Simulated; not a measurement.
# BiTeBr: a line through an energy map

How does the energy of BiTeBr (P3m1, No. 156; 3 atoms in the cell) vary with volume per atom at fixed shape, at shift of Te2 along [0 0 1] = 0.367 Å?

Method: DFT PBE, scalar-relativistic, plane waves, PAW.

1 further run of the same task is left out (set aside as unsound or not needed).

## Step 1: The structure to begin with

Symmetry: P3m1, No. 156, trigonal system. The conventional cell has a = 4.346 Å, b = 4.346 Å, c = 7.218 Å, α = 90.00°, β = 90.00°, γ = 120.00°. Around Bi (site symmetry 3m) lie 3 Te at 3.05 Å and 3 Br at 3.12 Å. Around Te (site symmetry 3m) lie 3 Bi at 3.05 Å. Around Br (site symmetry 3m) lie 3 Bi at 3.12 Å.

Coordinates:

```
CELL_PARAMETERS angstrom
4.34629 0.00000 0.00000
-2.17315 3.76400 0.00000
0.00000 0.00000 7.21784
ATOMIC_POSITIONS crystal
Bi 0.00000 0.00000 0.00503
Te 0.33333 0.66667 0.24635
Br 0.66667 0.33333 0.74862
```

It goes back to an entry of the Materials Project.

This cell was relaxed beforehand with the same method: volume 39.36 Å³/atom, gap on the mesh 1.37 eV.

## Step 2: Plan of the line

Atoms count from 1 in the order of the input.

The energy is mapped over a free internal coordinate and the cell.

The axes are (1) shift of Te2 along [0 0 1], its symmetry partners moved as symmetry demands (measured in the relaxed cell): 5 values from −0.367 Å; (2) volume per atom at fixed shape: 5 values from 36.21 to 42.51 Å³.

Nothing else is relaxed (all other coordinates fixed). Energies count from the relaxed crystal. Points are written as (first, second).

## Step 3: Point (0.367 Å, 36.21 Å³)

File input.yaml:

```yaml
crystal:
  lattice:
    - [4.2271496311, 0.0, 0.0]
    - [-2.1135748156, 3.6608189661, 0.0]
    - [0.0, 0.0, 7.0199803949]
  atoms:
    - { symbol: Bi, position: [0.0, 0.0, 0.0050287113] }
    - { symbol: Te, position: [0.3333333333, 0.6666666667, 0.2972001222] }
    - { symbol: Br, position: [0.6666666667, 0.3333333333, 0.7486174209] }
basis:
  ecutwfc: 420
kpoints:
  mp_grid: { grid: [9, 9, 4] }
hamiltonian:
  xc: pbe
  pseudopotentials: { kind: paw }
scf:
  occupations: { method: gaussian, width: 0.05 }
output:
  forces: true
  stress: true
  eigenvalues: true
  write_density: true
  write_potential: true
  elf: true
  volumetric_format: npy
```

Started as:

```
$ dft run input.yaml --threads 1 --pin off --max-ram 2048MiB --backend cpu --events-out ev --progress --plain --runs-dir out
```

What it wrote, cut to the lines that bear on the results:

```text
Warning: RAYON_NUM_THREADS=1 ignored (pool sized by the plan → 1); use --threads N
[...]
Pseudopotentials: kind: paw
Pseudopotential: Bi, paw, valence charge 15, recommended cutoff 420 eV (normal), Bi.paw
Pseudopotential: Te, paw, valence charge 16, recommended cutoff 420 eV (normal), Te.paw
Pseudopotential: Br, paw, valence charge 7, recommended cutoff 420 eV (normal), Br.paw
Functional definition: PBE
[...]
Crystal: 3 atoms, lattice volume = 108.633 Å³
Basis set: ecut = 420 eV, 2105 PW (Γ), exchange–correlation on 60×60×96 points (8 copies of the dense FFT grid, shifted against one another)
Bands: 23, of which v1, the nominal top of the filled ones, is band 19 counted from 1 (18 counted from 0)
Symmetry: 6 space group operations
Space group: P3m1 (ITA 156), of the structure as read, at distance tolerance 4.8e-5 Å
k-points: 43 of 324 (time reversal used)
[...]
SCF iter   1: F=—  HF=-22160.947256 eV  |F-HF|=—  |Δ(HF+E_count)|=         —  Δρ=1.79e-3  dr2=4.29e-3  ethr=1.77e-3  ⟨swp⟩=7.1  Hψ=5016  notcnv=0
[...]
SCF iter   7: F=-22160.945686 eV  HF=-22160.945686 eV  |F-HF|=4.07e-9  |Δ(HF+E_count)|=   2.96e-7  Δρ=3.13e-6  dr2=1.37e-8  ethr=2.63e-10  ⟨swp⟩=11.7  Hψ=8243  notcnv=0
[...]
SCF converged after 7 iterations
Free energy (F): -22160.945686 eV
[...]
E sigma→0 (E₀):  -22160.945686 eV
Fermi energy:    6.774746 eV
[...]
--- Forces (eV/Å), atoms counted from 1 ---
  atom   1  Bi     0.00000000    -0.00000000     1.87799304
  atom   2  Te    -0.00000000     0.00000000    -1.58164085
  atom   3  Br     0.00000000     0.00000000    -0.29644557
[...]
--- Stress (GPa, compression-positive) ---
        0.608802       0.000000       0.000000
        0.000000       0.608802       0.000000
        0.000000       0.000000      -3.131579
  P = ⅓ Tr σ = -0.6380 GPa (-6.380 kbar)
--- Band table (eV; the first three rows and the last of 43) ---
  k-point 0: bands = ["-29.9099", "-29.8987", "-29.8987", "-29.8655", "-29.8655", "-16.8384", "-16.8384", "-16.8189", "-16.8112", "-16.8112", "-9.0617", "-5.5036", "-2.9108", "3.6154", "3.6154", "3.6523", "4.6717", "6.0265", "6.0265", "8.0142", "8.3070", "8.3070", "12.1664"]
[...]
```

Wall time 25 s (1 thread of Arm Neoverse N1, shared host); peak memory 0.38 GiB.

Density in a lattice plane of the grid's cell (edges 4.23 and 7.02 Å, at 0.000 of the third edge), which holds Bi.

Ten even steps from '0' (0.01 e/Å³) to '9' (8.15 e/Å³):
```
75300000000035
22100000000012
00000000000000
00000000000000
00000000000000
00000000000000
00000000000000
00000000000000
00000000000000
00000000000000
00000000000000
00000000000000
00000000000000
00000000000000
00000000000000
00000000000000
00000000000000
32100000000012
86310000000136
98410000000148
```
Columns run along the first of these edges and rows up along the second, over one cell in 14 and 20 even steps from the bottom left corner. Atoms in the plane (fractional): Bi at (0.00, 0.01).

ELF in the same plane.

Values, 12 rows by 8 columns:
```
0.32 0.47 0.34 0.14 0.17 0.14 0.34 0.47
0.42 0.34 0.18 0.43 0.64 0.43 0.18 0.34
0.08 0.07 0.26 0.68 0.78 0.68 0.26 0.07
0.01 0.03 0.24 0.60 0.70 0.60 0.25 0.03
0.00 0.01 0.04 0.10 0.14 0.10 0.04 0.01
0.01 0.01 0.04 0.07 0.09 0.07 0.04 0.01
0.02 0.06 0.30 0.59 0.66 0.59 0.30 0.06
0.05 0.12 0.47 0.68 0.66 0.68 0.47 0.12
0.11 0.18 0.47 0.65 0.63 0.65 0.47 0.18
0.31 0.29 0.35 0.52 0.57 0.52 0.35 0.29
0.25 0.41 0.36 0.27 0.24 0.27 0.36 0.41
0.54 0.23 0.42 0.18 0.07 0.18 0.42 0.23
```
Columns run along the first of these edges and rows up along the second, over one cell in 8 and 12 even steps from the bottom left corner. Atoms in the plane (fractional): Bi at (0.00, 0.01).

Both are smooth fields of the valence electrons: close to the nuclei they are not physical.

Maxima of ELF outside the ion cores: 0.89 in the shell around Br, 0.9 Å from Br; 0.74 beside Te, off the lines to its neighbours, 1.4 Å from Te; 0.69 on the Te–Bi line, 1.3 Å from Te.

That is 90 meV/atom from the zero.

## Step 4: The run at (0.367 Å, 37.79 Å³)

Edit input.yaml of step 3 so:

```diff
@@ -2,5 +2,5 @@
   lattice:
-    - [4.2271496311, 0.0, 0.0]
-    - [-2.1135748156, 3.6608189661, 0.0]
-    - [0.0, 0.0, 7.0199803949]
+    - [4.2875686658, 0.0, 0.0]
+    - [-2.1437843329, 3.713143385, 0.0]
+    - [0.0, 0.0, 7.120317614]
   atoms:
@@ -22,5 +22 @@
   eigenvalues: true
-  write_density: true
-  write_potential: true
-  elf: true
-  volumetric_format: npy
```

Started as:

```
$ dft run input.yaml --threads 1 --pin off --max-ram 2048MiB --backend cpu --events-out ev --progress --plain --runs-dir out
```

What it wrote, cut to the lines that bear on the results:

```text
Warning: RAYON_NUM_THREADS=1 ignored (pool sized by the plan → 1); use --threads N
[...]
[... 5 set-up lines as earlier in the session ...]
[...]
Crystal: 3 atoms, lattice volume = 113.358 Å³
Basis set: ecut = 420 eV, 2237 PW (Γ), exchange–correlation on 60×60×96 points (8 copies of the dense FFT grid, shifted against one another)
Bands: 23, of which v1, the nominal top of the filled ones, is band 19 counted from 1 (18 counted from 0)
[... 2 set-up lines as earlier in the session ...]
k-points: 43 of 324 (time reversal used)
[...]
SCF iter   1: F=—  HF=-22160.906991 eV  |F-HF|=—  |Δ(HF+E_count)|=         —  Δρ=1.78e-3  dr2=5.23e-3  ethr=1.77e-3  ⟨swp⟩=7.2  Hψ=4984  notcnv=0
[...]
SCF iter   7: F=-22160.904933 eV  HF=-22160.904933 eV  |F-HF|=7.48e-9  |Δ(HF+E_count)|=   3.52e-7  Δρ=3.03e-6  dr2=2.05e-8  ethr=2.63e-10  ⟨swp⟩=7.1  Hψ=4983  notcnv=0
[...]
SCF converged after 7 iterations
Free energy (F): -22160.904933 eV
[...]
E sigma→0 (E₀):  -22160.904933 eV
Fermi energy:    6.221333 eV
[...]
--- Forces (eV/Å), atoms counted from 1 ---
  atom   1  Bi     0.00000000    -0.00000000     1.85559326
  atom   2  Te    -0.00000000    -0.00000000    -1.78761402
  atom   3  Br     0.00000000     0.00000000    -0.06809168
[...]
--- Stress (GPa, compression-positive) ---
       -0.847617       0.000000      -0.000000
        0.000000      -0.847617       0.000000
       -0.000000       0.000000      -4.505111
  P = ⅓ Tr σ = -2.0668 GPa (-20.668 kbar)
--- Band table (eV; the first three rows and the last of 43) ---
[... band rows left out ...]
[...]
```

Wall time 18 s (1 thread of Arm Neoverse N1, shared host); peak memory 0.38 GiB.

On the map this point reads 103 meV/atom.

## Step 5: Changing settings: mp_grid.grid [7, 7, 3], ecutwfc left out

Edit input.yaml of step 4 so:

```diff
@@ -9,6 +9,4 @@
     - { symbol: Br, position: [0.6666666667, 0.3333333333, 0.7486174209] }
-basis:
-  ecutwfc: 420
 kpoints:
-  mp_grid: { grid: [9, 9, 4] }
+  mp_grid: { grid: [7, 7, 3] }
 hamiltonian:
@@ -20,3 +18,3 @@
   forces: true
+  eigenvalues: true
   stress: true
-  eigenvalues: true
```

Started as:

```
$ dft run input.yaml --threads 1 --pin off --max-ram 2048MiB --backend cpu --events-out ev --progress --plain --runs-dir out
```

What it wrote, cut to the lines that bear on the results:

```text
Warning: RAYON_NUM_THREADS=1 ignored (pool sized by the plan → 1); use --threads N
[...]
[... 5 set-up lines as earlier in the session ...]
[...]
Crystal: 3 atoms, lattice volume = 113.358 Å³
Basis set: ecut = 420 eV, 2237 PW (Γ), exchange–correlation on 60×60×96 points (8 copies of the dense FFT grid, shifted against one another)
Bands: 23, of which v1, the nominal top of the filled ones, is band 19 counted from 1 (18 counted from 0)
[... 2 set-up lines as earlier in the session ...]
k-points: 20 of 147 (time reversal used)
[...]
SCF iter   1: F=—  HF=-22160.905539 eV  |F-HF|=—  |Δ(HF+E_count)|=         —  Δρ=1.75e-3  dr2=5.00e-3  ethr=1.77e-3  ⟨swp⟩=7.2  Hψ=2325  notcnv=0
[...]
SCF iter   7: F=-22160.903457 eV  HF=-22160.903457 eV  |F-HF|=8.51e-9  |Δ(HF+E_count)|=   3.68e-7  Δρ=3.12e-6  dr2=1.84e-8  ethr=2.63e-10  ⟨swp⟩=7.0  Hψ=2269  notcnv=0
[...]
SCF converged after 7 iterations
Free energy (F): -22160.903457 eV
[...]
E sigma→0 (E₀):  -22160.903457 eV
Fermi energy:    6.293033 eV
[...]
--- Forces (eV/Å), atoms counted from 1 ---
  atom   1  Bi     0.00000000    -0.00000000     1.85983826
  atom   2  Te    -0.00000000    -0.00000000    -1.78859648
  atom   3  Br    -0.00000000     0.00000000    -0.07134631
[...]
--- Stress (GPa, compression-positive) ---
       -0.835443       0.000000      -0.000000
        0.000000      -0.835443       0.000000
       -0.000000       0.000000      -4.509441
  P = ⅓ Tr σ = -2.0601 GPa (-20.601 kbar)
--- Band table (eV; the first three rows and the last of 20) ---
[... band rows left out ...]
[...]
```

Run time: 9.2 s. Hardware: 1 thread of Arm Neoverse N1, shared host; peak memory 0.33 GiB.

```csv
run,ending,energy change,pressure (GPa),gap (eV),force (eV/Å),cycles,time
step 4,converged,0,-2.1,1.26,1.86,7,18 s
variant,converged,+0.5 meV/atom,-2.1,1.44,1.86,7,9.2 s
```

Changing the k-point mesh moves the energy by +0.5 meV/atom, and the gap on the mesh goes from 1.26 to 1.44 eV. Sampling errors of the energy have no fixed sign. A gap read on a mesh depends on which points the mesh holds, and a coarse mesh shifts the density too. Cost: 9.2 s against 18 s.

## Step 6: Point (0.367 Å, 39.36 Å³)

Edit input.yaml of step 4 so:

```diff
@@ -2,5 +2,5 @@
   lattice:
-    - [4.2875686658, 0.0, 0.0]
-    - [-2.1437843329, 3.713143385, 0.0]
-    - [0.0, 0.0, 7.120317614]
+    - [4.3462911957, 0.0, 0.0]
+    - [-2.1731455979, 3.7639985877, 0.0]
+    - [0.0, 0.0, 7.2178374666]
   atoms:
```

Started as:

```
$ dft run input.yaml --threads 1 --pin off --max-ram 2048MiB --backend cpu --events-out ev --progress --plain --runs-dir out
```

What it wrote, cut to the lines that bear on the results:

```text
Warning: RAYON_NUM_THREADS=1 ignored (pool sized by the plan → 1); use --threads N
[...]
[... 5 set-up lines as earlier in the session ...]
[...]
Crystal: 3 atoms, lattice volume = 118.080 Å³
Basis set: ecut = 420 eV, 2311 PW (Γ), exchange–correlation on 60×60×100 points (8 copies of the dense FFT grid, shifted against one another)
Bands: 23, of which v1, the nominal top of the filled ones, is band 19 counted from 1 (18 counted from 0)
[... 1 set-up line as earlier in the session ...]
Space group: P3m1 (ITA 156), of the structure as read, at distance tolerance 4.9e-5 Å
k-points: 43 of 324 (time reversal used)
[...]
SCF iter   1: F=—  HF=-22160.829138 eV  |F-HF|=—  |Δ(HF+E_count)|=         —  Δρ=1.78e-3  dr2=6.78e-3  ethr=1.77e-3  ⟨swp⟩=7.3  Hψ=5020  notcnv=0
[...]
SCF iter   7: F=-22160.826995 eV  HF=-22160.826995 eV  |F-HF|=2.24e-9  |Δ(HF+E_count)|=   2.35e-7  Δρ=2.76e-6  dr2=1.81e-8  ethr=2.63e-10  ⟨swp⟩=6.9  Hψ=4956  notcnv=0
[...]
SCF converged after 7 iterations
Free energy (F): -22160.826995 eV
[...]
E sigma→0 (E₀):  -22160.826995 eV
Fermi energy:    5.712870 eV
[...]
--- Forces (eV/Å), atoms counted from 1 ---
  atom   1  Bi    -0.00000000     0.00000000     1.82974942
  atom   2  Te     0.00000000    -0.00000000    -1.95462473
  atom   3  Br     0.00000000    -0.00000000     0.12479035
[...]
--- Stress (GPa, compression-positive) ---
       -1.986399       0.000000       0.000000
        0.000000      -1.986399      -0.000000
        0.000000      -0.000000      -5.553551
  P = ⅓ Tr σ = -3.1754 GPa (-31.754 kbar)
--- Band table (eV; the first three rows and the last of 43) ---
[... band rows left out ...]
[...]
```

It took 21 s on 1 thread of Arm Neoverse N1, shared host; peak memory 0.38 GiB.

That is 129 meV/atom from the zero.

## Step 7: Point (0.367 Å, 40.93 Å³)

Edit input.yaml of step 6 so:

```diff
@@ -2,5 +2,5 @@
   lattice:
-    - [4.3462911957, 0.0, 0.0]
-    - [-2.1731455979, 3.7639985877, 0.0]
-    - [0.0, 0.0, 7.2178374666]
+    - [4.4034747463, 0.0, 0.0]
+    - [-2.2017373732, 3.8135209952, 0.0]
+    - [0.0, 0.0, 7.3128015534]
   atoms:
```

Started as:

```
$ dft run input.yaml --threads 1 --pin off --max-ram 2048MiB --backend cpu --events-out ev --progress --plain --runs-dir out
```

What it wrote, cut to the lines that bear on the results:

```text
Warning: RAYON_NUM_THREADS=1 ignored (pool sized by the plan → 1); use --threads N
[...]
[... 5 set-up lines as earlier in the session ...]
[...]
Crystal: 3 atoms, lattice volume = 122.802 Å³
Basis set: ecut = 420 eV, 2419 PW (Γ), exchange–correlation on 60×60×100 points (8 copies of the dense FFT grid, shifted against one another)
Bands: 23, of which v1, the nominal top of the filled ones, is band 19 counted from 1 (18 counted from 0)
[... 1 set-up line as earlier in the session ...]
Space group: P3m1 (ITA 156), of the structure as read, at distance tolerance 5.0e-5 Å
k-points: 43 of 324 (time reversal used)
[...]
SCF iter   1: F=—  HF=-22160.722335 eV  |F-HF|=—  |Δ(HF+E_count)|=         —  Δρ=1.82e-3  dr2=9.10e-3  ethr=1.77e-3  ⟨swp⟩=7.5  Hψ=5076  notcnv=0
[...]
SCF iter   7: F=-22160.720239 eV  HF=-22160.720239 eV  |F-HF|=5.16e-9  |Δ(HF+E_count)|=   2.00e-7  Δρ=6.16e-6  dr2=8.86e-8  ethr=2.63e-10  ⟨swp⟩=7.9  Hψ=5240  notcnv=0
[...]
SCF converged after 7 iterations
Free energy (F): -22160.720239 eV
[...]
E sigma→0 (E₀):  -22160.720239 eV
Fermi energy:    5.243694 eV
[...]
--- Forces (eV/Å), atoms counted from 1 ---
  atom   1  Bi     0.00000000     0.00000000     1.80108636
  atom   2  Te    -0.00000000     0.00000000    -2.08921372
  atom   3  Br     0.00000000    -0.00000000     0.28793521
[...]
--- Stress (GPa, compression-positive) ---
       -2.874428       0.000000      -0.000000
        0.000000      -2.874428       0.000000
       -0.000000       0.000000      -6.346180
  P = ⅓ Tr σ = -4.0317 GPa (-40.317 kbar)
--- Band table (eV; the first three rows and the last of 43) ---
[... band rows left out ...]
[...]
```

It took 22 s on 1 thread of Arm Neoverse N1, shared host; peak memory 0.39 GiB.

On the map this point reads 165 meV/atom.

## Step 8: Variant: xc rpbe, ecutwfc left out

Edit input.yaml of step 7 so:

```diff
@@ -9,4 +9,2 @@
     - { symbol: Br, position: [0.6666666667, 0.3333333333, 0.7486174209] }
-basis:
-  ecutwfc: 420
 kpoints:
@@ -14,3 +12,3 @@
 hamiltonian:
-  xc: pbe
+  xc: rpbe
   pseudopotentials: { kind: paw }
@@ -20,3 +18,3 @@
   forces: true
+  eigenvalues: true
   stress: true
-  eigenvalues: true
```

Started as:

```
$ dft run input.yaml --threads 1 --pin off --max-ram 2048MiB --backend cpu --events-out ev --progress --plain --runs-dir out
```

What it wrote, cut to the lines that bear on the results:

```text
Warning: RAYON_NUM_THREADS=1 ignored (pool sized by the plan → 1); use --threads N
[...]
[... 4 set-up lines as earlier in the session ...]
Functional definition: RPBE
[...]
Crystal: 3 atoms, lattice volume = 122.802 Å³
Basis set: ecut = 420 eV, 2419 PW (Γ), exchange–correlation on 60×60×100 points (8 copies of the dense FFT grid, shifted against one another)
Bands: 23, of which v1, the nominal top of the filled ones, is band 19 counted from 1 (18 counted from 0)
[... 2 set-up lines as earlier in the session ...]
k-points: 43 of 324 (time reversal used)
[...]
SCF iter   1: F=—  HF=-22191.587753 eV  |F-HF|=—  |Δ(HF+E_count)|=         —  Δρ=2.64e-3  dr2=1.19e-2  ethr=1.77e-3  ⟨swp⟩=7.5  Hψ=5184  notcnv=0
[...]
SCF iter   8: F=-22191.586781 eV  HF=-22191.586781 eV  |F-HF|=2.08e-8  |Δ(HF+E_count)|=   4.95e-7  Δρ=1.72e-6  dr2=6.02e-9  ethr=2.63e-10  ⟨swp⟩=7.5  Hψ=4800  notcnv=0
[...]
SCF converged after 8 iterations
Free energy (F): -22191.586781 eV
[...]
E sigma→0 (E₀):  -22191.586781 eV
Fermi energy:    5.410319 eV
[...]
--- Forces (eV/Å), atoms counted from 1 ---
  atom   1  Bi     0.00000000     0.00000000     1.85536425
  atom   2  Te    -0.00000000     0.00000000    -2.08762286
  atom   3  Br     0.00000000    -0.00000000     0.23225602
[...]
--- Stress (GPa, compression-positive) ---
       -1.719300       0.000000      -0.000000
        0.000000      -1.719300       0.000000
       -0.000000       0.000000      -5.138522
  P = ⅓ Tr σ = -2.8590 GPa (-28.590 kbar)
--- Band table (eV; the first three rows and the last of 43) ---
[... band rows left out ...]
[...]
```

Wall time 24 s (1 thread of Arm Neoverse N1, shared host); peak memory 0.39 GiB.

```csv
run,ending,energy change,pressure (GPa),gap (eV),force (eV/Å),cycles,time
step 7,converged,-,-4.0,1.16,2.09,7,22 s
variant,converged,not comparable,-2.9,1.26,2.09,8,24 s
```

A change of functional puts the total energy on another scale; the pressure goes from -4.0 to -2.9 GPa and the gap on the mesh goes from 1.16 to 1.26 eV. At this fixed cell a higher pressure means that this functional prefers a larger volume than the reference.

## Step 9: Grid point (0.367 Å, 42.51 Å³)

Edit input.yaml of step 7 so:

```diff
@@ -2,5 +2,5 @@
   lattice:
-    - [4.4034747463, 0.0, 0.0]
-    - [-2.2017373732, 3.8135209952, 0.0]
-    - [0.0, 0.0, 7.3128015534]
+    - [4.4592423692, 0.0, 0.0]
+    - [-2.2296211846, 3.8618171733, 0.0]
+    - [0.0, 0.0, 7.4054142247]
   atoms:
```

Started as:

```
$ dft run input.yaml --threads 1 --pin off --max-ram 2048MiB --backend cpu --events-out ev --progress --plain --runs-dir out
```

What it wrote, cut to the lines that bear on the results:

```text
Warning: RAYON_NUM_THREADS=1 ignored (pool sized by the plan → 1); use --threads N
[...]
[... 5 set-up lines as earlier in the session ...]
[...]
Crystal: 3 atoms, lattice volume = 127.527 Å³
Basis set: ecut = 420 eV, 2539 PW (Γ), exchange–correlation on 60×60×100 points (8 copies of the dense FFT grid, shifted against one another)
Bands: 23, of which v1, the nominal top of the filled ones, is band 19 counted from 1 (18 counted from 0)
[... 2 set-up lines as earlier in the session ...]
k-points: 43 of 324 (time reversal used)
[...]
SCF iter   1: F=—  HF=-22160.593971 eV  |F-HF|=—  |Δ(HF+E_count)|=         —  Δρ=1.94e-3  dr2=1.25e-2  ethr=1.77e-3  ⟨swp⟩=7.7  Hψ=5067  notcnv=0
[...]
SCF iter   8: F=-22160.591241 eV  HF=-22160.591241 eV  |F-HF|=1.56e-9  |Δ(HF+E_count)|=   4.33e-8  Δρ=1.78e-6  dr2=5.97e-9  ethr=2.63e-10  ⟨swp⟩=6.5  Hψ=4272  notcnv=0
[...]
SCF converged after 8 iterations
Free energy (F): -22160.591241 eV
[...]
E sigma→0 (E₀):  -22160.591241 eV
Fermi energy:    4.809257 eV
[...]
--- Forces (eV/Å), atoms counted from 1 ---
  atom   1  Bi     0.00000000    -0.00000000     1.77037446
  atom   2  Te    -0.00000000    -0.00000000    -2.19646620
  atom   3  Br     0.00000000     0.00000000     0.42606057
[...]
--- Stress (GPa, compression-positive) ---
       -3.562691       0.000000      -0.000000
        0.000000      -3.562691      -0.000000
       -0.000000       0.000000      -6.936208
  P = ⅓ Tr σ = -4.6872 GPa (-46.872 kbar)
--- Band table (eV; the first three rows and the last of 43) ---
[... band rows left out ...]
[...]
```

Run time: 23 s. Hardware: 1 thread of Arm Neoverse N1, shared host; peak memory 0.39 GiB.

On the map this point reads 208 meV/atom.

## Step 10: Results

```
volume per atom at fixed shape (Å³)  step  energy (meV/atom)  slope (meV/atom per Å³)  pressure (GPa)  band gap on the k-mesh (eV)  largest force on an atom (eV/Å)
                              36.21     3                 90                      4.0           −0.64                         1.32                             1.88
                              37.79     4                103                     12.9           −2.07                         1.26                             1.86
                              39.36     6                129                     19.8           −3.17                         1.21                             1.96
                              40.93     7                165                     25.2           −4.03                         1.16                             2.09
                              42.51     9                208                     29.3           −4.69                         1.11                             2.20
```

Energies count from the relaxed crystal. Slopes come from the forces (and the stress, where the cell changes), not from differences of energies.

```csv
run,outcome
"step 5, run with mp_grid.grid [7, 7, 3], ecutwfc left out (against step 4)",+0.5 meV/atom; the gap on the mesh goes from 1.26 to 1.44 eV
"step 8, run with xc rpbe, ecutwfc left out (against step 7)",converged; the pressure goes from -4.0 to -2.9 GPa; the gap on the mesh goes from 1.16 to 1.26 eV
```

Along this line the energy keeps falling to 36.21 Å³, the edge of the range. The highest point computed, at 42.51 Å³, lies 118 meV/atom above the lowest. This is one cut through a surface in two coordinates; the map's lowest point lies off it. These runs have no spin-orbit coupling; with Bi, Te it would split and shift bands.

The gaps are Kohn-Sham values of a semilocal functional, not quasiparticle or optical gaps. Such gaps usually fall short of the measured ones; spin-orbit coupling, left out here, narrows gaps with Bi, Te, so the two errors partly cancel.
